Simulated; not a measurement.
# GaCO (quartet): wB97M-V, B2PLYP, RPA-PBE over vertical spin and charge gaps and displaced geometries, cc-pVDZ

Aim: run GaCO (quartet) with these functionals over vertical spin and charge gaps and displaced geometries, and hold them against the top wave-function level at the same points.

The runs use an electronic-structure code, Gaussian basis; cc-pVDZ, all electrons in the functionals, frozen cores in the correlation of double hybrids and RPA.

Plan: wB97M-V, B2PLYP, RPA-PBE, at charge 0, quartet; charge 0, doublet; charge 0, sextet; charge 1, triplet; charge 1, quintet; displaced geometry v1; displaced geometry v2.

29 further runs of the same task are left out: 4 for a known fault of the program, 11 that didn't finish, 14 set aside as unsound or not needed.

### Step 1. The system

The geometry is a PBE0/def2-TZVP stationary point (not a proven minimum). No spin-orbit coupling is included. The filled d shell of Ga may be among the frozen orbitals whatever the setting's name suggests; the logs give the count.

3 atoms, charge 0, spin multiplicity 4.

Atoms are counted from 1 here; the program's logs count them from 0.

Bond lengths: Ga1–C2 1.839 Å, C2–O3 1.161 Å. Angles: Ga1–C2–O3 180.0°.

No dispersion term is added; wB97M-V holds VV10 nonlocal correlation.

The geometry shown and the zero of energy belong to the point charge 0, quartet. The yardstick, UCCSD(T), and other wave-function levels (R restricted, U unrestricted, valence and pair active spaces) come from earlier runs.

### Step 2. wB97M-V, charge 0, quartet

Contents of in.yaml:

```yaml
crystal:
  periodic: [false, false, false]
  atoms:
    - {symbol: Ga, position_ang: [0.000000, 0.000000, 1.613200]}
    - {symbol: C, position_ang: [0.000000, 0.000000, -0.226200]}
    - {symbol: O, position_ang: [0.000000, 0.000000, -1.387000]}
basis:
  gaussian: {orbitals: cc-pVDZ}
magnetization: {spin_polarized: true, initial_magnetization: 3}
hamiltonian: {xc: {name: wB97M-V}}
output: {orbitals: {seedname: orbitals}}
```

Run with:

```bash
dft run in.yaml --threads 1 --pin off --events-out ev --progress --plain --max-ram 2393MiB
```

The log of the run, cut to the lines that bear on the results:

```text
Functional definition: wB97M-V
  name "wB97M-V"
  cite "Mardirossian & Head-Gordon, J. Chem. Phys. 144, 214110 (2016) doi:10.1063/1.4952647"
  cite "Becke, J. Chem. Phys. 107, 8554 (1997) doi:10.1063/1.475007"
  cite "Vydrov & Van Voorhis, J. Chem. Phys. 133, 244103 (2010) doi:10.1063/1.3521275"
  # Of w^i u^j: cxij and so on, Table III.
[...]
  gx(w, u) = 1 - cx + cx01*u + cx10*w
  gss(w, u) = css00 + css04*u^4 + css10*w + css20*w^2 + css43*w^4*u^3
  gos(w, u) = cos00 + cos10*w + (cos20 + cos21*u)*w^2 + (cos60 + cos61*u)*w^6
[...]
      + integral(e_c_pw_mod_opposite_spin*gos(b97_w_opposite, b97_u_opposite)) + vv10(b, c)
586 factors; integrals over basis functions are off by at most 1.3e-3 eV
146 factors; integrals over basis functions are off by at most 1.9e-5 eV
[...]
mean field -55454.07432762 eV, -2037.8996434185 hartree, gradient 4.0e-5 eV, S^2 3.754810; 0 other end points of the search recorded, 0 dependent functions left out
reference -55454.07435590 eV, -2037.8996444575 hartree; 24, 21 occupied and 31, 34 virtual orbitals, 586 factors
Total energy: -55454.07435590 eV, -2037.8996444575 hartree
```

Run time: 8.5 s. Hardware: 1 thread of Arm Neoverse V2, shared host.

From the report: ⟨S²⟩ of the determinant 3.755 (pure quartet: 3.75).

### Step 3. wB97M-V, charge 0, doublet

in.yaml: that of step 2 with these lines changed.

```diff
@@ -8,4 +8,4 @@
   gaussian: {orbitals: cc-pVDZ}
-magnetization: {spin_polarized: true, initial_magnetization: 3}
+magnetization: {spin_polarized: true, initial_magnetization: 1}
 hamiltonian: {xc: {name: wB97M-V}}
-output: {orbitals: {seedname: orbitals}}
+output: {forces: true, orbitals: {seedname: orbitals}}
```

Same command.

The log of the run, cut to the lines that bear on the results:

```text
Functional definition: wB97M-V
  name "wB97M-V"
  cite "Mardirossian & Head-Gordon, J. Chem. Phys. 144, 214110 (2016) doi:10.1063/1.4952647"
  cite "Becke, J. Chem. Phys. 107, 8554 (1997) doi:10.1063/1.475007"
  cite "Vydrov & Van Voorhis, J. Chem. Phys. 133, 244103 (2010) doi:10.1063/1.3521275"
  # Of w^i u^j: cxij and so on, Table III.
[...]
  gx(w, u) = 1 - cx + cx01*u + cx10*w
  gss(w, u) = css00 + css04*u^4 + css10*w + css20*w^2 + css43*w^4*u^3
  gos(w, u) = cos00 + cos10*w + (cos20 + cos21*u)*w^2 + (cos60 + cos61*u)*w^6
[...]
      + integral(e_c_pw_mod_opposite_spin*gos(b97_w_opposite, b97_u_opposite)) + vv10(b, c)
586 factors; integrals over basis functions are off by at most 1.3e-3 eV
146 factors; integrals over basis functions are off by at most 1.9e-5 eV
[...]
mean field -55455.82607485 eV, -2037.9640189419 hartree, gradient 5.8e-5 eV, S^2 0.752601; 1 other end points of the search recorded, 0 dependent functions left out
[...]
reference -55455.82610510 eV, -2037.9640200535 hartree; 23, 22 occupied and 32, 33 virtual orbitals, 586 factors
Total energy: -55455.82610510 eV, -2037.9640200535 hartree
Atom 0 at     0.000000     0.000000     1.613200 Å, force     0.000000    -0.000000     4.277706 eV/Å
Atom 1 at     0.000000     0.000000    -0.226200 Å, force     0.000000     0.000000    -4.233360 eV/Å
Atom 2 at     0.000000     0.000000    -1.387000 Å, force    -0.000000     0.000000    -0.044346 eV/Å
Dipole moment:     0.000000    -0.000000    -0.117181 e Å
```

Run time: 10 s. Hardware: 1 thread of Arm Neoverse V2, shared host.

From the report: ⟨S²⟩ of the determinant 0.753 (pure doublet: 0.75).

From charge 0, quartet: -169.0 kJ/mol.

### Step 4. wB97M-V, charge 0, sextet

in.yaml: that of step 3 with these lines changed.

```diff
@@ -8,3 +8,3 @@
   gaussian: {orbitals: cc-pVDZ}
-magnetization: {spin_polarized: true, initial_magnetization: 1}
+magnetization: {spin_polarized: true, initial_magnetization: 5}
 hamiltonian: {xc: {name: wB97M-V}}
```

Same command.

The log of the run, cut to the lines that bear on the results:

```text
Functional definition: wB97M-V
  name "wB97M-V"
  cite "Mardirossian & Head-Gordon, J. Chem. Phys. 144, 214110 (2016) doi:10.1063/1.4952647"
  cite "Becke, J. Chem. Phys. 107, 8554 (1997) doi:10.1063/1.475007"
  cite "Vydrov & Van Voorhis, J. Chem. Phys. 133, 244103 (2010) doi:10.1063/1.3521275"
  # Of w^i u^j: cxij and so on, Table III.
[...]
  gx(w, u) = 1 - cx + cx01*u + cx10*w
  gss(w, u) = css00 + css04*u^4 + css10*w + css20*w^2 + css43*w^4*u^3
  gos(w, u) = cos00 + cos10*w + (cos20 + cos21*u)*w^2 + (cos60 + cos61*u)*w^6
[...]
      + integral(e_c_pw_mod_opposite_spin*gos(b97_w_opposite, b97_u_opposite)) + vv10(b, c)
586 factors; integrals over basis functions are off by at most 1.3e-3 eV
146 factors; integrals over basis functions are off by at most 1.9e-5 eV
[...]
mean field -55445.53145240 eV, -2037.5856985448 hartree, gradient 1.4e-5 eV, S^2 8.756401; 3 other end points of the search recorded, 0 dependent functions left out
[...]
reference -55445.53148043 eV, -2037.5856995748 hartree; 25, 20 occupied and 30, 35 virtual orbitals, 586 factors
Total energy: -55445.53148043 eV, -2037.5856995748 hartree
Atom 0 at     0.000000     0.000000     1.613200 Å, force     0.000000    -0.000000     1.963684 eV/Å
Atom 1 at     0.000000     0.000000    -0.226200 Å, force     0.000000    -0.000000    16.381698 eV/Å
Atom 2 at     0.000000     0.000000    -1.387000 Å, force     0.000000     0.000000   -18.345382 eV/Å
Dipole moment:    -0.000000    -0.000000    -0.309213 e Å
```

It took 23 s on 1 thread of Arm Neoverse V2, shared host.

From the report: ⟨S²⟩ of the determinant 8.756 (pure sextet: 8.75).

From charge 0, quartet: +824.3 kJ/mol.

### Step 5. wB97M-V, charge 1, triplet

in.yaml: that of step 4 with these lines changed.

```diff
@@ -8,4 +8,5 @@
   gaussian: {orbitals: cc-pVDZ}
-magnetization: {spin_polarized: true, initial_magnetization: 5}
+total_charge: 1
+magnetization: {spin_polarized: true, initial_magnetization: 2}
 hamiltonian: {xc: {name: wB97M-V}}
-output: {forces: true, orbitals: {seedname: orbitals}}
+output: {orbitals: {seedname: orbitals}}
```

Same command.

The log of the run, cut to the lines that bear on the results:

```text
Functional definition: wB97M-V
  name "wB97M-V"
  cite "Mardirossian & Head-Gordon, J. Chem. Phys. 144, 214110 (2016) doi:10.1063/1.4952647"
  cite "Becke, J. Chem. Phys. 107, 8554 (1997) doi:10.1063/1.475007"
  cite "Vydrov & Van Voorhis, J. Chem. Phys. 133, 244103 (2010) doi:10.1063/1.3521275"
  # Of w^i u^j: cxij and so on, Table III.
[...]
  gx(w, u) = 1 - cx + cx01*u + cx10*w
  gss(w, u) = css00 + css04*u^4 + css10*w + css20*w^2 + css43*w^4*u^3
  gos(w, u) = cos00 + cos10*w + (cos20 + cos21*u)*w^2 + (cos60 + cos61*u)*w^6
[...]
      + integral(e_c_pw_mod_opposite_spin*gos(b97_w_opposite, b97_u_opposite)) + vv10(b, c)
586 factors; integrals over basis functions are off by at most 1.3e-3 eV
146 factors; integrals over basis functions are off by at most 1.9e-5 eV
[...]
mean field -55446.58325186 eV, -2037.6243514619 hartree, gradient 2.3e-5 eV, S^2 2.003128; 2 other end points of the search recorded, 0 dependent functions left out
reference -55446.58328370 eV, -2037.6243526320 hartree; 23, 21 occupied and 32, 34 virtual orbitals, 586 factors
Total energy: -55446.58328370 eV, -2037.6243526320 hartree
```

Wall time 13 s (1 thread of Arm Neoverse V2, shared host).

From the report: ⟨S²⟩ of the determinant 2.003 (pure triplet: 2.00).

From charge 0, quartet: +722.8 kJ/mol.

### Step 6. wB97M-V, charge 1, quintet

in.yaml: that of step 5 with these lines changed.

```diff
@@ -9,3 +9,3 @@
 total_charge: 1
-magnetization: {spin_polarized: true, initial_magnetization: 2}
+magnetization: {spin_polarized: true, initial_magnetization: 4}
 hamiltonian: {xc: {name: wB97M-V}}
```

Launched as before.

The log of the run, cut to the lines that bear on the results:

```text
Functional definition: wB97M-V
  name "wB97M-V"
  cite "Mardirossian & Head-Gordon, J. Chem. Phys. 144, 214110 (2016) doi:10.1063/1.4952647"
  cite "Becke, J. Chem. Phys. 107, 8554 (1997) doi:10.1063/1.475007"
  cite "Vydrov & Van Voorhis, J. Chem. Phys. 133, 244103 (2010) doi:10.1063/1.3521275"
  # Of w^i u^j: cxij and so on, Table III.
[...]
  gx(w, u) = 1 - cx + cx01*u + cx10*w
  gss(w, u) = css00 + css04*u^4 + css10*w + css20*w^2 + css43*w^4*u^3
  gos(w, u) = cos00 + cos10*w + (cos20 + cos21*u)*w^2 + (cos60 + cos61*u)*w^6
[...]
      + integral(e_c_pw_mod_opposite_spin*gos(b97_w_opposite, b97_u_opposite)) + vv10(b, c)
586 factors; integrals over basis functions are off by at most 1.3e-3 eV
146 factors; integrals over basis functions are off by at most 1.9e-5 eV
[...]
mean field -55440.60771468 eV, -2037.4047545208 hartree, gradient 2.6e-5 eV, S^2 6.006136; 2 other end points of the search recorded, 0 dependent functions left out
reference -55440.60774636 eV, -2037.4047556852 hartree; 24, 20 occupied and 31, 35 virtual orbitals, 586 factors
Total energy: -55440.60774636 eV, -2037.4047556852 hartree
```

Run time: 16 s. Hardware: 1 thread of Arm Neoverse V2, shared host.

From the report: ⟨S²⟩ of the determinant 6.006 (pure quintet: 6.00).

From charge 0, quartet: +1299.3 kJ/mol.

### Step 7. wB97M-V, displaced geometry v1

Contents of in.yaml:

```yaml
crystal:
  periodic: [false, false, false]
  atoms:
    - {symbol: Ga, position_ang: [-0.015433, -0.009008, 1.634840]}
    - {symbol: C, position_ang: [-0.016266, -0.025151, -0.215713]}
    - {symbol: O, position_ang: [0.031698, 0.034159, -1.419127]}
basis:
  gaussian: {orbitals: cc-pVDZ}
magnetization: {spin_polarized: true, initial_magnetization: 3}
hamiltonian: {xc: {name: wB97M-V}}
output: {forces: true, orbitals: {seedname: orbitals}}
```

Launched as before.

The log of the run, cut to the lines that bear on the results:

```text
Functional definition: wB97M-V
  name "wB97M-V"
  cite "Mardirossian & Head-Gordon, J. Chem. Phys. 144, 214110 (2016) doi:10.1063/1.4952647"
  cite "Becke, J. Chem. Phys. 107, 8554 (1997) doi:10.1063/1.475007"
  cite "Vydrov & Van Voorhis, J. Chem. Phys. 133, 244103 (2010) doi:10.1063/1.3521275"
  # Of w^i u^j: cxij and so on, Table III.
[...]
  gx(w, u) = 1 - cx + cx01*u + cx10*w
  gss(w, u) = css00 + css04*u^4 + css10*w + css20*w^2 + css43*w^4*u^3
  gos(w, u) = cos00 + cos10*w + (cos20 + cos21*u)*w^2 + (cos60 + cos61*u)*w^6
[...]
      + integral(e_c_pw_mod_opposite_spin*gos(b97_w_opposite, b97_u_opposite)) + vv10(b, c)
586 factors; integrals over basis functions are off by at most 1.2e-3 eV
146 factors; integrals over basis functions are off by at most 1.9e-5 eV
[...]
mean field -55453.99143600 eV, -2037.8965972077 hartree, gradient 6.9e-5 eV, S^2 3.756045; 0 other end points of the search recorded, 0 dependent functions left out
[...]
reference -55453.99146446 eV, -2037.8965982534 hartree; 24, 21 occupied and 31, 34 virtual orbitals, 586 factors
Total energy: -55453.99146446 eV, -2037.8965982534 hartree
Atom 0 at    -0.015433    -0.009008     1.634840 Å, force    -0.047938    -0.071395    -0.297707 eV/Å
Atom 1 at    -0.016266    -0.025151    -0.215713 Å, force     0.261839     0.350788    -3.224690 eV/Å
Atom 2 at     0.031698     0.034159    -1.419127 Å, force    -0.213901    -0.279393     3.522398 eV/Å
Dipole moment:    -0.002225     0.000633     0.474956 e Å
```

Wall time 9.5 s (1 thread of Arm Neoverse V2, shared host).

From the report: ⟨S²⟩ of the determinant 3.756 (pure quartet: 3.75).

From charge 0, quartet: +8.0 kJ/mol.

### Step 8. wB97M-V, displaced geometry v2

Contents of in.yaml:

```yaml
crystal:
  periodic: [false, false, false]
  atoms:
    - {symbol: Ga, position_ang: [0.084376, 0.005225, 1.608198]}
    - {symbol: C, position_ang: [-0.080498, 0.013599, -0.219609]}
    - {symbol: O, position_ang: [-0.003878, -0.018825, -1.388589]}
basis:
  gaussian: {orbitals: cc-pVDZ}
magnetization: {spin_polarized: true, initial_magnetization: 3}
hamiltonian: {xc: {name: wB97M-V}}
output: {orbitals: {seedname: orbitals}}
```

The command is unchanged.

The log of the run, cut to the lines that bear on the results:

```text
Functional definition: wB97M-V
  name "wB97M-V"
  cite "Mardirossian & Head-Gordon, J. Chem. Phys. 144, 214110 (2016) doi:10.1063/1.4952647"
  cite "Becke, J. Chem. Phys. 107, 8554 (1997) doi:10.1063/1.475007"
  cite "Vydrov & Van Voorhis, J. Chem. Phys. 133, 244103 (2010) doi:10.1063/1.3521275"
  # Of w^i u^j: cxij and so on, Table III.
[...]
  gx(w, u) = 1 - cx + cx01*u + cx10*w
  gss(w, u) = css00 + css04*u^4 + css10*w + css20*w^2 + css43*w^4*u^3
  gos(w, u) = cos00 + cos10*w + (cos20 + cos21*u)*w^2 + (cos60 + cos61*u)*w^6
[...]
      + integral(e_c_pw_mod_opposite_spin*gos(b97_w_opposite, b97_u_opposite)) + vv10(b, c)
586 factors; integrals over basis functions are off by at most 1.3e-3 eV
146 factors; integrals over basis functions are off by at most 1.6e-5 eV
[...]
mean field -55454.04210958 eV, -2037.8984594273 hartree, gradient 6.0e-5 eV, S^2 3.755232; 0 other end points of the search recorded, 0 dependent functions left out
reference -55454.04213800 eV, -2037.8984604716 hartree; 24, 21 occupied and 31, 34 virtual orbitals, 586 factors
Total energy: -55454.04213800 eV, -2037.8984604716 hartree
```

Run time: 9 s. Hardware: 1 thread of Arm Neoverse V2, shared host.

From the report: ⟨S²⟩ of the determinant 3.755 (pure quartet: 3.75).

From charge 0, quartet: +3.1 kJ/mol.

### Step 9. B2PLYP, charge 0, quartet

Contents of in.yaml:

```yaml
crystal:
  periodic: [false, false, false]
  atoms:
    - {symbol: Ga, position_ang: [0.000000, 0.000000, 1.613200]}
    - {symbol: C, position_ang: [0.000000, 0.000000, -0.226200]}
    - {symbol: O, position_ang: [0.000000, 0.000000, -1.387000]}
basis:
  gaussian: {orbitals: cc-pVDZ}
magnetization: {spin_polarized: true, initial_magnetization: 3}
hamiltonian: {xc: {name: B2PLYP}}
correlation: {electrons: outside_noble_gas}
```

Same command.

The log of the run, cut to the lines that bear on the results:

```text
Functional definition: B2PLYP
  name "B2PLYP"
  cite "Grimme, J. Chem. Phys. 124, 034108 (2006) doi:10.1063/1.2148954"
  cite "Becke, Phys. Rev. A 38, 3098 (1988) doi:10.1103/PhysRevA.38.3098"
  cite "Lee, Yang & Parr, Phys. Rev. B 37, 785 (1988) doi:10.1103/PhysRevB.37.785"
[...]
586 factors; integrals over basis functions are off by at most 1.3e-3 eV
[...]
mean field -55440.71040266 eV, -2037.4085282345 hartree, gradient 4.1e-6 eV, S^2 3.757568; 2 other end points of the search recorded, 0 dependent functions left out
16 core orbitals not correlated, not the lowest: weight in the atoms' cores, before any rotation towards them, 0.986 or more for the frozen orbitals, at most 0.009 for the correlated occupied ones
reference -55440.71051570 eV, -2037.4085323889 hartree; 8, 5 occupied and 31, 34 virtual orbitals, 586 factors
second order -11.33549392 eV of doubles, -0.00000000 eV of singles
Total energy: -55443.77109906 eV, -2037.5210067527 hartree
```

Run time: 3.9 s. Hardware: 1 thread of Arm Neoverse V2, shared host.

From the report: ⟨S²⟩ of the determinant 3.758 (pure quartet: 3.75).

### Step 10. B2PLYP, charge 0, doublet

in.yaml: that of step 9 with these lines changed.

```diff
@@ -8,3 +8,3 @@
   gaussian: {orbitals: cc-pVDZ}
-magnetization: {spin_polarized: true, initial_magnetization: 3}
+magnetization: {spin_polarized: true, initial_magnetization: 1}
 hamiltonian: {xc: {name: B2PLYP}}
```

Same command.

The log of the run, cut to the lines that bear on the results:

```text
Functional definition: B2PLYP
  name "B2PLYP"
  cite "Grimme, J. Chem. Phys. 124, 034108 (2006) doi:10.1063/1.2148954"
  cite "Becke, Phys. Rev. A 38, 3098 (1988) doi:10.1103/PhysRevA.38.3098"
  cite "Lee, Yang & Parr, Phys. Rev. B 37, 785 (1988) doi:10.1103/PhysRevB.37.785"
[...]
586 factors; integrals over basis functions are off by at most 1.3e-3 eV
[...]
mean field -55442.23376738 eV, -2037.4645108554 hartree, gradient 7.4e-6 eV, S^2 0.754509; 2 other end points of the search recorded, 0 dependent functions left out
16 core orbitals not correlated, not the lowest: weight in the atoms' cores, before any rotation towards them, 0.982 or more for the frozen orbitals, at most 0.011 for the correlated occupied ones
reference -55442.23387600 eV, -2037.4645148472 hartree; 7, 6 occupied and 32, 33 virtual orbitals, 586 factors
second order -11.48879463 eV of doubles, -0.00000000 eV of singles
Total energy: -55445.33585055 eV, -2037.5785103093 hartree
```

Wall time 3.5 s (1 thread of Arm Neoverse V2, shared host).

From the report: ⟨S²⟩ of the determinant 0.755 (pure doublet: 0.75).

From charge 0, quartet: -151.0 kJ/mol.

### Step 11. B2PLYP, charge 0, sextet

in.yaml: that of step 10 with these lines changed.

```diff
@@ -8,3 +8,3 @@
   gaussian: {orbitals: cc-pVDZ}
-magnetization: {spin_polarized: true, initial_magnetization: 1}
+magnetization: {spin_polarized: true, initial_magnetization: 5}
 hamiltonian: {xc: {name: B2PLYP}}
```

Same command.

The log of the run, cut to the lines that bear on the results:

```text
Functional definition: B2PLYP
  name "B2PLYP"
  cite "Grimme, J. Chem. Phys. 124, 034108 (2006) doi:10.1063/1.2148954"
  cite "Becke, Phys. Rev. A 38, 3098 (1988) doi:10.1103/PhysRevA.38.3098"
  cite "Lee, Yang & Parr, Phys. Rev. B 37, 785 (1988) doi:10.1103/PhysRevB.37.785"
[...]
586 factors; integrals over basis functions are off by at most 1.3e-3 eV
[...]
mean field -55433.08856715 eV, -2037.1284309456 hartree, gradient 4.7e-6 eV, S^2 8.762532; 4 other end points of the search recorded, 0 dependent functions left out
16 core orbitals not correlated, not the lowest: weight in the atoms' cores, before any rotation towards them, 0.985 or more for the frozen orbitals, at most 0.008 for the correlated occupied ones
reference -55433.08867989 eV, -2037.1284350890 hartree; 9, 4 occupied and 30, 35 virtual orbitals, 586 factors
second order -7.81075833 eV of doubles, -0.00000000 eV of singles
Total energy: -55435.19758464 eV, -2037.2059359091 hartree
```

It took 7.5 s on 1 thread of Arm Neoverse V2, shared host.

From the report: ⟨S²⟩ of the determinant 8.763 (pure sextet: 8.75).

From charge 0, quartet: +827.2 kJ/mol.

### Step 12. B2PLYP, charge 1, triplet

in.yaml: that of step 11 with these lines changed.

```diff
@@ -8,3 +8,4 @@
   gaussian: {orbitals: cc-pVDZ}
-magnetization: {spin_polarized: true, initial_magnetization: 5}
+total_charge: 1
+magnetization: {spin_polarized: true, initial_magnetization: 2}
 hamiltonian: {xc: {name: B2PLYP}}
```

Same command.

The log of the run, cut to the lines that bear on the results:

```text
Functional definition: B2PLYP
  name "B2PLYP"
  cite "Grimme, J. Chem. Phys. 124, 034108 (2006) doi:10.1063/1.2148954"
  cite "Becke, Phys. Rev. A 38, 3098 (1988) doi:10.1103/PhysRevA.38.3098"
  cite "Lee, Yang & Parr, Phys. Rev. B 37, 785 (1988) doi:10.1103/PhysRevB.37.785"
[...]
586 factors; integrals over basis functions are off by at most 1.3e-3 eV
[...]
mean field -55433.36753375 eV, -2037.1386827794 hartree, gradient 7.6e-6 eV, S^2 2.004786; 2 other end points of the search recorded, 0 dependent functions left out
16 core orbitals not correlated, not the lowest: weight in the atoms' cores, before any rotation towards them, 0.989 or more for the frozen orbitals, at most 0.009 for the correlated occupied ones
reference -55433.36764702 eV, -2037.1386869419 hartree; 7, 5 occupied and 32, 34 virtual orbitals, 586 factors
second order -11.15052932 eV of doubles, -0.00000000 eV of singles
Total energy: -55436.37828994 eV, -2037.2493260284 hartree
```

It took 5.5 s on 1 thread of Arm Neoverse V2, shared host.

From the report: ⟨S²⟩ of the determinant 2.005 (pure triplet: 2.00).

From charge 0, quartet: +713.3 kJ/mol.

### Step 13. B2PLYP, charge 1, quintet

in.yaml: that of step 12 with these lines changed.

```diff
@@ -9,3 +9,3 @@
 total_charge: 1
-magnetization: {spin_polarized: true, initial_magnetization: 2}
+magnetization: {spin_polarized: true, initial_magnetization: 4}
 hamiltonian: {xc: {name: B2PLYP}}
```

The command is unchanged.

The log of the run, cut to the lines that bear on the results:

```text
Functional definition: B2PLYP
  name "B2PLYP"
  cite "Grimme, J. Chem. Phys. 124, 034108 (2006) doi:10.1063/1.2148954"
  cite "Becke, Phys. Rev. A 38, 3098 (1988) doi:10.1103/PhysRevA.38.3098"
  cite "Lee, Yang & Parr, Phys. Rev. B 37, 785 (1988) doi:10.1103/PhysRevB.37.785"
[...]
586 factors; integrals over basis functions are off by at most 1.3e-3 eV
[...]
mean field -55428.18183586 eV, -2036.9481118967 hartree, gradient 2.0e-6 eV, S^2 6.011462; 2 other end points of the search recorded, 0 dependent functions left out
16 core orbitals not correlated, not the lowest: weight in the atoms' cores, before any rotation towards them, 0.987 or more for the frozen orbitals, at most 0.007 for the correlated occupied ones
reference -55428.18194820 eV, -2036.9481160252 hartree; 8, 4 occupied and 31, 35 virtual orbitals, 586 factors
second order -8.08426336 eV of doubles, -0.00000000 eV of singles
Total energy: -55430.36469931 eV, -2037.0283306489 hartree
```

Run time: 7 s. Hardware: 1 thread of Arm Neoverse V2, shared host.

From the report: ⟨S²⟩ of the determinant 6.011 (pure quintet: 6.00).

From charge 0, quartet: +1293.5 kJ/mol.

(Continued in part 2 of 2.)
